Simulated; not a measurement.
# H₂ on a TaN(100) slab cut from the Fm-3m phase: a line through a two-coordinate scan

Aim: follow the energy of H₂ on a TaN(100) slab cut from the Fm-3m phase (24 atoms of substrate and one adsorbate in a 2 × 2 cell) along one coordinate, height of the H2 axis above the plane of N21, with the other held at distance H25-H26 = 0.919 Å.

Computed with an electronic-structure code (DFT PBE, scalar-relativistic, plane waves, PAW, unless a step's input says otherwise).

7 further runs of the same task are left out: 7 set aside as unsound or not needed.

### 1 The starting structure

It takes space group Pmm2 (No. 25, orthorhombic). The conventional cell has a = 6.247 Å, b = 6.247 Å, c = 22.592 Å, α = 90.00°, β = 90.00°, γ = 90.00°. Around Ta (site symmetry m) lie 5 N at 2.14 to 2.21 Å. Around N (site symmetry m) lie 5 Ta at 2.21 to 2.24 Å. Ta (site symmetry m) has 6 N at 2.21 to 2.35 Å as nearest neighbours. N (site symmetry m) is surrounded by 6 Ta at 2.13 to 2.21 Å. Only part of the 13 independent sites is listed.

Structure file:

```xyz
26
Lattice="6.2470 0.0000 0.0000 0.0000 6.2470 0.0000 0.0000 0.0000 22.5918" Properties=species:S:1:pos:R:3 pbc="T T T"
Ta    0.0000    0.0000    4.0000
Ta    0.0000    3.1235    4.0000
Ta    3.1235    0.0000    4.0000
Ta    3.1235    3.1235    4.0000
N     1.5617    1.5617    4.0000
N     1.5617    4.6852    4.0000
N     4.6852    1.5617    4.0000
N     4.6852    4.6852    4.0000
Ta    1.5617    1.5617    6.2410
Ta    1.5617    4.6852    6.2410
Ta    4.6852    1.5617    6.2410
Ta    4.6852    4.6852    6.2410
N     0.0000    0.0000    6.1404
N     0.0000    3.1235    6.1404
N     3.1235    0.0000    6.1404
N     3.1235    3.1235    6.1404
Ta    0.0000    0.0000    8.2744
Ta    0.0000    3.1235    8.2744
Ta    3.1235    0.0000    8.2744
Ta    3.1235    3.1235    8.2744
N     1.5617    1.5617    8.5918
N     1.5617    4.6852    8.5918
N     4.6852    1.5617    8.5918
N     4.6852    4.6852    8.5918
H     4.2257    6.2470    9.3618
H     5.1447    6.2470    9.3618
```

This is the geometry of the first run shown, built on a cell relaxed beforehand with the same method.

### 2 What is varied

Atoms count from 1 in the order of the input.

H2 lies flat over one site of a rigid substrate while its bond length and height are varied.

First coordinate, distance H25-H26: 8 values from 0.650 to 2.650 Å. Second coordinate, height of the H2 axis above the plane of N21: 9 values from 0.45 to 3.60 Å.

Nothing else is relaxed. Points are written as (first, second).

### 3 Point (0.919 Å, 0.77 Å)

A dipole layer in the vacuum cancels the field that periodic copies would set up if the slab's two faces differ.

Contents of input.yaml:

```yaml
crystal:
  lattice:
    - [6.246962505, 0.0, 0.0]
    - [0.0, 6.246962505, 0.0]
    - [0.0, 0.0, 22.5917515851]
  atoms:
    - { symbol: Ta, position: [0.0, 0.0, 0.1770557712] }
    - { symbol: Ta, position: [0.0, 0.5, 0.1770557712] }
    - { symbol: Ta, position: [0.5, 0.0, 0.1770557712] }
    - { symbol: Ta, position: [0.5, 0.5, 0.1770557712] }
    - { symbol: "N", position: [0.25, 0.25, 0.1770557712] }
    - { symbol: "N", position: [0.25, 0.75, 0.1770557712] }
    - { symbol: "N", position: [0.75, 0.25, 0.1770557712] }
    - { symbol: "N", position: [0.75, 0.75, 0.1770557712] }
    - { symbol: Ta, position: [0.25, 0.25, 0.2762497865] }
    - { symbol: Ta, position: [0.25, 0.75, 0.2762497865] }
    - { symbol: Ta, position: [0.75, 0.25, 0.2762497865] }
    - { symbol: Ta, position: [0.75, 0.75, 0.2762497865] }
    - { symbol: "N", position: [0.0, 0.0, 0.2717969833] }
    - { symbol: "N", position: [0.0, 0.5, 0.2717969833] }
    - { symbol: "N", position: [0.5, 0.0, 0.2717969833] }
    - { symbol: "N", position: [0.5, 0.5, 0.2717969833] }
    - { symbol: Ta, position: [0.0, 0.0, 0.3662594426] }
    - { symbol: Ta, position: [0.0, 0.5, 0.3662594426] }
    - { symbol: Ta, position: [0.5, 0.0, 0.3662594426] }
    - { symbol: Ta, position: [0.5, 0.5, 0.3662594426] }
    - { symbol: "N", position: [0.25, 0.25, 0.3803048007] }
    - { symbol: "N", position: [0.25, 0.75, 0.3803048007] }
    - { symbol: "N", position: [0.75, 0.25, 0.3803048007] }
    - { symbol: "N", position: [0.75, 0.75, 0.3803048007] }
    - { symbol: H, position: [0.676444252, 1.0, 0.4143880367] }
    - { symbol: H, position: [0.823555748, 1.0, 0.4143880367] }
basis:
  ecutwfc: 420
kpoints:
  mp_grid: { grid: [5, 5, 1] }
hamiltonian:
  xc: pbe
scf:
  occupations: { method: gaussian, width: 0.1 }
output:
  forces: true
  eigenvalues: true
efield:
  axis: 3
  dipole_correction: true
  ramp_width: 0.04
```

The run is started by

```sh
dft run input.yaml --threads 4 --pin off --max-ram 12288MiB --backend cpu --events-out ev --progress --plain --runs-dir out
```

What it wrote, shortened:

```text
Warning: RAYON_NUM_THREADS=4 ignored (pool sized by the plan → 4); use --threads N
[...]
Pseudopotentials: kind: paw
Pseudopotential: Ta, paw, valence charge 13, recommended cutoff 420 eV (normal), Ta.paw
Pseudopotential: N, paw, valence charge 5, recommended cutoff 420 eV (normal), N.paw
Pseudopotential: H, paw, valence charge 1, recommended cutoff 420 eV (normal), H.paw
Functional definition: PBE
[...]
Crystal: 26 atoms, lattice volume = 881.633 Å³
Basis set: ecut = 420 eV, 17239 PW (Γ), exchange–correlation on 90×90×320 points (8 copies of the dense FFT grid, shifted against one another)
Bands: 135, of which v1, the nominal top of the filled ones, is band 109 counted from 1 (108 counted from 0)
[...]
Fermi energy:    3.633624 eV
Dipole field:    D = 0.000439 V/Å  (p = 0.002139 e·Å, saw-weighted, corrected)
Work function:   Φ+ = 3.7546 eV   Φ− = 3.7645 eV
Levels:          The Fermi level and band energies are counted from a zero that moves with the ramp; work functions are not
[...]
--- Forces (eV/Å), atoms counted from 1 ---
  atom   1  Ta    -0.08823767     0.00000000     1.03701848
  atom   2  Ta    -0.01582190     0.00000000     1.02163121
  atom   3  Ta     0.08823767     0.00000000     1.03701848
  atom   4  Ta     0.01582190     0.00000000     1.02163121
  atom   5  N     -0.00000000     0.03407281    -1.15438636
  atom   6  N     -0.00000000    -0.03407281    -1.15438636
  atom   7  N     -0.00000000    -0.05495035    -1.04221053
  atom   8  N     -0.00000000     0.05495035    -1.04221053
[...]
--- Band table (eV; the first three rows and the last of 9) ---
[...]
```

Run time: 39 s. Hardware: 4 threads of Arm Neoverse V1, shared host; peak memory 2.6 GiB.

This gives work function 3.75 eV.

### 4 Grid point (0.919 Å, 1.09 Å)

input.yaml: that of step 3 with these lines changed.

```diff
@@ -30,4 +30,4 @@
     - { symbol: "N", position: [0.75, 0.75, 0.3803048007] }
-    - { symbol: H, position: [0.676444252, 1.0, 0.4143880367] }
-    - { symbol: H, position: [0.823555748, 1.0, 0.4143880367] }
+    - { symbol: H, position: [0.676444252, 1.0, 0.4285524984] }
+    - { symbol: H, position: [0.823555748, 1.0, 0.4285524984] }
 basis:
```

The run is started by

```sh
dft run input.yaml --threads 4 --pin off --max-ram 12288MiB --backend cpu --events-out ev --progress --plain --runs-dir out
```

What it wrote, shortened:

```text
[...]
SCF converged after 9 iterations
Free energy (F): -123837.858955 eV
[...]
E sigma→0 (E₀):  -123837.813604 eV
Entropy (-TS):   -0.090702 eV (-3.489 meV/atom)
Fermi energy:    3.567656 eV
Dipole field:    D = -0.008153 V/Å  (p = -0.039725 e·Å, saw-weighted, corrected)
Work function:   Φ+ = 3.9459 eV   Φ− = 3.7617 eV
[...]
  atom   2  Ta     0.04209247     0.00000000     0.86365152
  atom   3  Ta     0.00872423     0.00000000     1.20168876
  atom   4  Ta    -0.04209247     0.00000000     0.86365152
  atom   5  N     -0.00000000     0.02260581    -1.11419758
  atom   6  N     -0.00000000    -0.02260581    -1.11419758
  atom   7  N     -0.00000000    -0.05719083    -1.11135616
  atom   8  N     -0.00000000     0.05719083    -1.11135616
[...]
--- Band table (eV; the first three rows and the last of 9) ---
[...]
```

Wall time 35 s (4 threads of Arm Neoverse V1, shared host); peak memory 2.5 GiB.

Read from this run: work function 3.95 eV (top face), 3.76 eV (bottom face); dipole along +c -0.040 e·Å per cell.

### 5 Changed: mp_grid.grid [6, 6, 1], lower_state_search standard

input.yaml: that of step 4 with these lines changed.

```diff
@@ -35,3 +35,3 @@
 kpoints:
-  mp_grid: { grid: [5, 5, 1] }
+  mp_grid: { grid: [6, 6, 1] }
 hamiltonian:
@@ -40,2 +40,3 @@
   occupations: { method: gaussian, width: 0.1 }
+  lower_state_search: standard
 output:
```

The run is started by

```sh
dft run input.yaml --threads 4 --pin off --max-ram 12288MiB --backend cpu --events-out ev --progress --plain --runs-dir out
```

What it wrote, shortened:

```text
Warning: RAYON_NUM_THREADS=4 ignored (pool sized by the plan → 4); use --threads N
[...]
Pseudopotentials: kind: paw
Pseudopotential: Ta, paw, valence charge 13, recommended cutoff 420 eV (normal), Ta.paw
Pseudopotential: N, paw, valence charge 5, recommended cutoff 420 eV (normal), N.paw
Pseudopotential: H, paw, valence charge 1, recommended cutoff 420 eV (normal), H.paw
Functional definition: PBE
[...]
Crystal: 26 atoms, lattice volume = 881.633 Å³
[...]
  atom   1  Ta     0.03115237     0.00000000     1.28412449
  atom   2  Ta     0.07835510     0.00000000     0.91870313
  atom   3  Ta    -0.03115237     0.00000000     1.28412449
  atom   4  Ta    -0.07835510     0.00000000     0.91870313
  atom   5  N     -0.00000000     0.00247641    -1.14797610
  atom   6  N     -0.00000000    -0.00247641    -1.14797610
  atom   7  N     -0.00000000    -0.06530427    -1.10044182
  atom   8  N     -0.00000000     0.06530427    -1.10044182
[...]
--- Band table (eV; the first three rows and the last of 16) ---
[...]
```

It took 69 s on 4 threads of Arm Neoverse V1, shared host; peak memory 3 GiB.

```
    run     ending  energy change  gap (eV)  force (eV/Å)  cycles  time
 step 4  converged              0      0.00          2.62       9  35 s
variant  converged  -1.1 meV/atom      0.00          2.59      11  69 s
```

Changing the k-point mesh and search for lower states moves the energy by -1.1 meV/atom, and the largest force goes from 2.62 to 2.59 eV/Å. Cost: 11 SCF cycles against 9, 69 s against 35 s.

(Part 1 of 4 ends here.)
